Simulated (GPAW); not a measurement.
Crystal: SbAs.

```xyz
2
Lattice="2.0124 1.1619 3.7166 -2.0124 1.1619 3.7166 0.0000 -2.3237 3.7166" Properties=species:S:1:pos:R:3 pbc="T T T"
Sb    0.0000    0.0000    8.5954
As    0.0000    0.0000    2.5544
```

The cell is a database's computed one.

The cell isn't the ideal one: strain = -0.01.

```yaml
Program: GPAW 26.7.0
Task: relaxation of the atoms
Functional: PBE
Potentials_or_basis: GPAW PAW data sets (gpaw-data 1.2.1)
Cutoff: 600 eV
Basis: pw
k_mesh: 8 × 8 × 8
Occupations: fermi-dirac, width 0.05 eV
Spin: no spin polarisation
```

At the start: volume 26.07 Å³/atom.

Task: Where does the relaxation end?

Result: Over 3 steps the energy falls by 2.8 meV/atom; space group R3m (No. 160, to 0.05 Å).

The path:
| step | energy change (eV) | largest force (eV/Å) |
| --- | --- | --- |
| 1 | 0.0000 | 0.2730 |
| 2 | -0.0019 | 0.2218 |
| 3 | -0.0057 | 0.0134 |

Final structure:
```yaml
crystal:
  lattice:
    - [2.01239, 1.16185, 3.71659]
    - [-2.01239, 1.16185, 3.71659]
    - [0.00000, -2.32370, 3.71659]
  atoms:
    - { symbol: Sb, position: [0.76904, 0.76904, 0.76904] }
    - { symbol: As, position: [0.23097, 0.23097, 0.23097] }
```

Caveat: the density grid can change from cell to cell, which puts small steps into energies and stress; the real-space grid changes only in steps as the cell moves.

Cost: the PBE relaxation behind this (2 atoms in its input) needed 97 s (wall time) on one thread of Arm Neoverse V1. The host was shared with other jobs.
